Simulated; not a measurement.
# The bromine atom (doublet): density functionals in def2-SVP, part 2 of 2

Gaussian basis; def2-SVP, all electrons in the functionals, frozen cores in the correlation of double hybrids and RPA. The steps go on from the part before.

### Step 11. r2SCAN0 (unrestricted)

File in.yaml:

```yaml
crystal:
  periodic: [false, false, false]
  atoms:
    - {symbol: Br, position_ang: [0.000000, 0.000000, 0.000000]}
basis:
  gaussian: {orbitals: def2-SVP}
magnetization: {spin_polarized: true, initial_magnetization: 1}
hamiltonian: {xc: {name: r2SCAN0}}
```

Started as:

```sh
$ dft run in.yaml --threads 1 --pin off --events-out ev --progress --plain --max-ram 2393MiB
```

Output, shortened:

```text
Functional definition: r2SCAN0
  name "r2SCAN0"
  cite "Bursch, Neugebauer, Ehlert & Grimme, J. Chem. Phys. 156, 134105 (2022) doi:10.1063/5.0086040"
  cite "Furness, Kaplan, Ning, Perdew & Sun, J. Phys. Chem. Lett. 11, 8208 (2020) doi:10.1021/acs.jpclett.0c02405"
  cite "Furness, Kaplan, Ning, Perdew & Sun, J. Phys. Chem. Lett. 11, 9248 (2020) doi:10.1021/acs.jpclett.0c03077"
  parent r2scan
[...]
223 factors; integrals over basis functions are off by at most 2.2e-4 eV
[...]
mean field -70036.31885332 eV, -2573.7872455375 hartree, gradient 6.7e-5 eV, S^2 0.753104; 0 other end points of the search recorded, 0 dependent functions left out
reference -70036.31885641 eV, -2573.7872456510 hartree; 18, 17 occupied and 14, 15 virtual orbitals, 223 factors
Total energy: -70036.31885641 eV, -2573.7872456510 hartree
```

Run time: 0.63 s. Hardware: 1 thread of Intel Xeon 6975P-C, shared host.

From the report: ⟨S²⟩ of the determinant 0.753 (pure doublet: 0.75).

### Step 12. BHLYP (unrestricted)

Changes to in.yaml since step 11:

```diff
@@ -7,2 +7,2 @@
 magnetization: {spin_polarized: true, initial_magnetization: 1}
-hamiltonian: {xc: {name: r2SCAN0}}
+hamiltonian: {xc: {name: BHLYP}}
```

Launched as before.

Output:

```text
Functional definition: BHLYP
  name "BHLYP"
  cite "Becke, J. Chem. Phys. 98, 1372 (1993) doi:10.1063/1.464304"
  cite "Becke, Phys. Rev. A 38, 3098 (1988) doi:10.1103/PhysRevA.38.3098"
  cite "Lee, Yang & Parr, Phys. Rev. B 37, 785 (1988) doi:10.1103/PhysRevB.37.785"
  parameter a = 0.5
  exchange = (1 - a)*b88_x + a*exact_x
  correlation = lyp_c
223 factors; integrals over basis functions are off by at most 2.2e-4 eV
mean field evaluation 1: about -70036.4542 eV, gradient 2.9e0 eV
mean field evaluation 2: about -70036.4998 eV, gradient 8.5e-1 eV
mean field evaluation 4: about -70036.5040 eV, gradient 3.9e-1 eV
mean field evaluation 8: about -70036.5043 eV, gradient 1.4e-3 eV
mean field -70036.50434168 eV, -2573.7940621090 hartree, gradient 6.2e-5 eV, S^2 0.752455; 0 other end points of the search recorded, 0 dependent functions left out
reference -70036.50444028 eV, -2573.7940657325 hartree; 18, 17 occupied and 14, 15 virtual orbitals, 223 factors
Total energy: -70036.50444028 eV, -2573.7940657325 hartree
```

It took 0.33 s on 1 thread of Intel Xeon 6975P-C, shared host.

From the report: ⟨S²⟩ of the determinant 0.752 (pure doublet: 0.75).

### Step 13. CAM-B3LYP (unrestricted)

Changes to in.yaml since step 12:

```diff
@@ -7,2 +7,2 @@
 magnetization: {spin_polarized: true, initial_magnetization: 1}
-hamiltonian: {xc: {name: BHLYP}}
+hamiltonian: {xc: {name: CAM-B3LYP}}
```

Same command.

Output, shortened:

```text
Functional definition: CAM-B3LYP
  name "CAM-B3LYP"
  cite "Yanai, Tew & Handy, Chem. Phys. Lett. 393, 51 (2004) doi:10.1016/j.cplett.2004.06.011"
  cite "Iikura, Tsuneda, Yanai & Hirao, J. Chem. Phys. 115, 3540 (2001) doi:10.1063/1.1383587"
  cite "Becke, Phys. Rev. A 38, 3098 (1988) doi:10.1103/PhysRevA.38.3098"
  cite "Lee, Yang & Parr, Phys. Rev. B 37, 785 (1988) doi:10.1103/PhysRevB.37.785"
  cite "Vosko, Wilk & Nusair, Can. J. Phys. 58, 1200 (1980) doi:10.1139/p80-159"
[...]
  # Exact exchange under (alpha + beta erf(omega r))/r, Becke's under what is left of 1/r.
[...]
223 factors; integrals over basis functions are off by at most 2.2e-4 eV
51 factors; integrals over basis functions are off by at most 1.8e-5 eV
[...]
mean field -70040.04711323 eV, -2573.9242565622 hartree, gradient 5.8e-5 eV, S^2 0.751640; 0 other end points of the search recorded, 0 dependent functions left out
reference -70040.04718341 eV, -2573.9242591412 hartree; 18, 17 occupied and 14, 15 virtual orbitals, 223 factors
Total energy: -70040.04718341 eV, -2573.9242591412 hartree
```

Run time: 0.33 s. Hardware: 1 thread of Intel Xeon 6975P-C, shared host.

From the report: ⟨S²⟩ of the determinant 0.752 (pure doublet: 0.75).

### Step 14. wB97X-V (unrestricted)

Changes to in.yaml since step 13:

```diff
@@ -7,2 +7,2 @@
 magnetization: {spin_polarized: true, initial_magnetization: 1}
-hamiltonian: {xc: {name: CAM-B3LYP}}
+hamiltonian: {xc: {name: wB97X-V}}
```

Launched as before.

Output, shortened:

```text
Functional definition: wB97X-V
  name "wB97X-V"
  cite "Mardirossian & Head-Gordon, Phys. Chem. Chem. Phys. 16, 9904 (2014) doi:10.1039/C3CP54374A"
  cite "Becke, J. Chem. Phys. 107, 8554 (1997) doi:10.1063/1.475007"
  cite "Vydrov & Van Voorhis, J. Chem. Phys. 133, 244103 (2010) doi:10.1063/1.3521275"
[...]
      + integral(e_c_pw_opposite_spin*poly(b97_u_opposite, cos0, cos1)) + vv10(b, c)
223 factors; integrals over basis functions are off by at most 2.2e-4 eV
51 factors; integrals over basis functions are off by at most 6.6e-6 eV
[...]
mean field -70030.17535010 eV, -2573.5614759586 hartree, gradient 6.6e-6 eV, S^2 0.751618; 0 other end points of the search recorded, 0 dependent functions left out
reference -70030.17534955 eV, -2573.5614759381 hartree; 18, 17 occupied and 14, 15 virtual orbitals, 223 factors
Total energy: -70030.17534955 eV, -2573.5614759381 hartree
```

Wall time 0.84 s (1 thread of Intel Xeon 6975P-C, shared host).

From the report: ⟨S²⟩ of the determinant 0.752 (pure doublet: 0.75).

### Step 15. wB97M-V (unrestricted)

Changes to in.yaml since step 14:

```diff
@@ -7,2 +7,3 @@
 magnetization: {spin_polarized: true, initial_magnetization: 1}
-hamiltonian: {xc: {name: wB97X-V}}
+hamiltonian: {xc: {name: wB97M-V}}
+output: {orbitals: {seedname: orbitals}}
```

The command is unchanged.

Output, shortened:

```text
Functional definition: wB97M-V
  name "wB97M-V"
  cite "Mardirossian & Head-Gordon, J. Chem. Phys. 144, 214110 (2016) doi:10.1063/1.4952647"
  cite "Becke, J. Chem. Phys. 107, 8554 (1997) doi:10.1063/1.475007"
  cite "Vydrov & Van Voorhis, J. Chem. Phys. 133, 244103 (2010) doi:10.1063/1.3521275"
  # Of w^i u^j: cxij and so on, Table III.
[...]
  gx(w, u) = 1 - cx + cx01*u + cx10*w
  gss(w, u) = css00 + css04*u^4 + css10*w + css20*w^2 + css43*w^4*u^3
  gos(w, u) = cos00 + cos10*w + (cos20 + cos21*u)*w^2 + (cos60 + cos61*u)*w^6
[...]
      + integral(e_c_pw_mod_opposite_spin*gos(b97_w_opposite, b97_u_opposite)) + vv10(b, c)
223 factors; integrals over basis functions are off by at most 2.2e-4 eV
51 factors; integrals over basis functions are off by at most 6.6e-6 eV
[...]
mean field -70032.75498217 eV, -2573.6562756886 hartree, gradient 5.0e-6 eV, S^2 0.751461; 0 other end points of the search recorded, 0 dependent functions left out
reference -70032.75499893 eV, -2573.6562763046 hartree; 18, 17 occupied and 14, 15 virtual orbitals, 223 factors
Total energy: -70032.75499893 eV, -2573.6562763046 hartree
```

Run time: 1.1 s. Hardware: 1 thread of Intel Xeon 6975P-C, shared host.

From the report: ⟨S²⟩ of the determinant 0.751 (pure doublet: 0.75).

### Step 16. HSE06 (unrestricted)

Changes to in.yaml since step 15:

```diff
@@ -7,3 +7,2 @@
 magnetization: {spin_polarized: true, initial_magnetization: 1}
-hamiltonian: {xc: {name: wB97M-V}}
-output: {orbitals: {seedname: orbitals}}
+hamiltonian: {xc: {name: HSE06}}
```

Same command.

Output, shortened:

```text
Functional definition: HSE06
  name "HSE06"
  cite "Heyd, Scuseria & Ernzerhof, J. Chem. Phys. 118, 8207 (2003) doi:10.1063/1.1564060"
  cite "Krukau, Vydrov, Izmaylov & Scuseria, J. Chem. Phys. 125, 224106 (2006) doi:10.1063/1.2404663"
  cite "Heyd & Scuseria, J. Chem. Phys. 120, 7274 (2004) doi:10.1063/1.1668634"
  cite "Ernzerhof & Perdew, J. Chem. Phys. 109, 3313 (1998) doi:10.1063/1.476928"
  cite "Perdew, Burke & Ernzerhof, Phys. Rev. Lett. 77, 3865 (1996) doi:10.1103/PhysRevLett.77.3865"
  parent pbe
[...]
  # The whole range is PBE's own exchange, as in plane waves. The composition of these papers is wPBEh.
[...]
223 factors; integrals over basis functions are off by at most 2.2e-4 eV
26 factors; integrals over basis functions are off by at most 2.4e-7 eV
[...]
mean field -70028.60505516 eV, -2573.5037686837 hartree, gradient 2.0e-5 eV, S^2 0.752054; 0 other end points of the search recorded, 0 dependent functions left out
reference -70028.60507201 eV, -2573.5037693029 hartree; 18, 17 occupied and 14, 15 virtual orbitals, 223 factors
Total energy: -70028.60507201 eV, -2573.5037693029 hartree
```

Wall time 0.33 s (1 thread of Intel Xeon 6975P-C, shared host).

From the report: ⟨S²⟩ of the determinant 0.752 (pure doublet: 0.75).

### Step 17. B2PLYP (unrestricted)

Changes to in.yaml since step 16:

```diff
@@ -7,2 +7,3 @@
 magnetization: {spin_polarized: true, initial_magnetization: 1}
-hamiltonian: {xc: {name: HSE06}}
+hamiltonian: {xc: {name: B2PLYP}}
+correlation: {electrons: outside_noble_gas}
```

Launched as before.

Output, shortened:

```text
Functional definition: B2PLYP
  name "B2PLYP"
  cite "Grimme, J. Chem. Phys. 124, 034108 (2006) doi:10.1063/1.2148954"
  cite "Becke, Phys. Rev. A 38, 3098 (1988) doi:10.1103/PhysRevA.38.3098"
  cite "Lee, Yang & Parr, Phys. Rev. B 37, 785 (1988) doi:10.1103/PhysRevB.37.785"
[...]
223 factors; integrals over basis functions are off by at most 2.2e-4 eV
[...]
mean field -70024.06161027 eV, -2573.3368001635 hartree, gradient 6.0e-6 eV, S^2 0.752854; 0 other end points of the search recorded, 0 dependent functions left out
14 core orbitals not correlated: weight in the atoms' cores, before any rotation towards them, 1.000 or more for the frozen orbitals, at most 0.000 for the correlated occupied ones
reference -70024.06170281 eV, -2573.3368035646 hartree; 4, 3 occupied and 14, 15 virtual orbitals, 223 factors
second order -3.22921490 eV of doubles, -0.00000000 eV of singles
Total energy: -70024.93359083 eV, -2573.3688448584 hartree
```

Wall time 0.36 s (1 thread of Intel Xeon 6975P-C, shared host).

From the report: ⟨S²⟩ of the determinant 0.753 (pure doublet: 0.75).

### Step 18. PBE-QIDH (unrestricted)

Changes to in.yaml since step 17:

```diff
@@ -7,3 +7,3 @@
 magnetization: {spin_polarized: true, initial_magnetization: 1}
-hamiltonian: {xc: {name: B2PLYP}}
+hamiltonian: {xc: {name: PBE-QIDH}}
 correlation: {electrons: outside_noble_gas}
```

Launched as before.

Output, shortened:

```text
Functional definition: PBE-QIDH
  name "PBE-QIDH"
  cite "Brémond, Sancho-García, Pérez-Jiménez & Adamo, J. Chem. Phys. 141, 031101 (2014) doi:10.1063/1.4890314"
  cite "Perdew, Burke & Ernzerhof, Phys. Rev. Lett. 77, 3865 (1996) doi:10.1103/PhysRevLett.77.3865"
[...]
223 factors; integrals over basis functions are off by at most 2.2e-4 eV
[...]
mean field -70017.57925551 eV, -2573.0985780201 hartree, gradient 7.0e-7 eV, S^2 0.753961; 0 other end points of the search recorded, 0 dependent functions left out
14 core orbitals not correlated: weight in the atoms' cores, before any rotation towards them, 1.000 or more for the frozen orbitals, at most 0.000 for the correlated occupied ones
reference -70017.57926072 eV, -2573.0985782116 hartree; 4, 3 occupied and 14, 15 virtual orbitals, 223 factors
second order -3.00137310 eV of doubles, -0.00000000 eV of singles
Total energy: -70018.57971842 eV, -2573.1353443539 hartree
```

Run time: 0.33 s. Hardware: 1 thread of Intel Xeon 6975P-C, shared host.

From the report: ⟨S²⟩ of the determinant 0.754 (pure doublet: 0.75).

### Step 19. RPA-PBE

File in.yaml:

```yaml
crystal:
  periodic: [false, false, false]
  atoms:
    - {symbol: Br, position_ang: [0.000000, 0.000000, 0.000000]}
basis:
  gaussian: {orbitals: def2-SVP}
magnetization: {spin_polarized: true, initial_magnetization: 1}
hamiltonian: {xc: {name: PBE}}
correlation: {method: rpa, electrons: outside_noble_gas}
```

The command is unchanged.

Output, shortened:

```text
Functional definition: PBE
  name "PBE"
  cite "Perdew, Burke & Ernzerhof, Phys. Rev. Lett. 77, 3865 (1996) doi:10.1103/PhysRevLett.77.3865"
  parent pbe
[...]
223 factors; integrals over basis functions are off by at most 2.2e-4 eV
[...]
mean field -70025.97896333 eV, -2573.4072615891 hartree, gradient 1.8e-6 eV, S^2 0.751246; 5 other end points of the search recorded, 0 dependent functions left out
14 core orbitals not correlated: weight in the atoms' cores, before any rotation towards them, 1.000 or more for the frozen orbitals, at most 0.000 for the correlated occupied ones
reference -69989.67897031 eV, -2572.0732614505 hartree; 4, 3 occupied and 14, 15 virtual orbitals, 223 factors
Total energy: -69994.76869188 eV, -2572.2603052683 hartree
```

Run time: 0.57 s. Hardware: 1 thread of Intel Xeon 6975P-C, shared host.

From the report: ⟨S²⟩ of the determinant 0.751 (pure doublet: 0.75).

### Step 20. Side by side

| functional | energy (eV) | ⟨S²⟩ | time |
| --- | --- | --- | --- |
| SPW92 | -69939.1896 | 0.751 | 0.27 s |
| PBE | -70025.9790 | 0.751 | 0.36 s |
| BLYP | -70037.3016 | 0.751 | 0.48 s |
| revPBE | -70030.6016 | 0.751 | 0.42 s |
| r2SCAN | -70036.3257 | 0.753 | 1.9 s |
| B97M-V | -70024.1411 | 0.753 | 1.5 s |
| PBE0 | -70028.4815 | 0.752 | 0.27 s |
| B3LYP | -70037.3880 | 0.751 | 0.33 s |
| r2SCANh | -70036.3207 | 0.753 | 1.2 s |
| r2SCAN0 | -70036.3189 | 0.753 | 0.63 s |
| BHLYP | -70036.5044 | 0.752 | 0.33 s |
| CAM-B3LYP | -70040.0472 | 0.752 | 0.33 s |
| wB97X-V | -70030.1753 | 0.752 | 0.84 s |
| wB97M-V | -70032.7550 | 0.751 | 1.1 s |
| HSE06 | -70028.6051 | 0.752 | 0.33 s |
| B2PLYP | -70024.9336 | 0.753 | 0.36 s |
| PBE-QIDH | -70018.5797 | 0.754 | 0.33 s |
| RPA-PBE | -69994.7687 | 0.751 | 0.57 s |

Orbital levels of the runs that wrote orbitals: PBE HOMO -7.13, LUMO -7.06 eV; PBE0 HOMO -8.54, LUMO -5.84 eV; wB97M-V HOMO -10.79, LUMO -3.47 eV.

### Step 21. Results

The summary covers parts 1 to 2.

```
                quantity                       value
spread of total energies                    100.9 eV
       quickest, slowest  SPW92 0.27 s, r2SCAN 1.9 s
```

What this shows: Total energies of different functionals can't be ranked; only differences within one functional count. These atomic energies are the zero for atomisation energies at the same level.
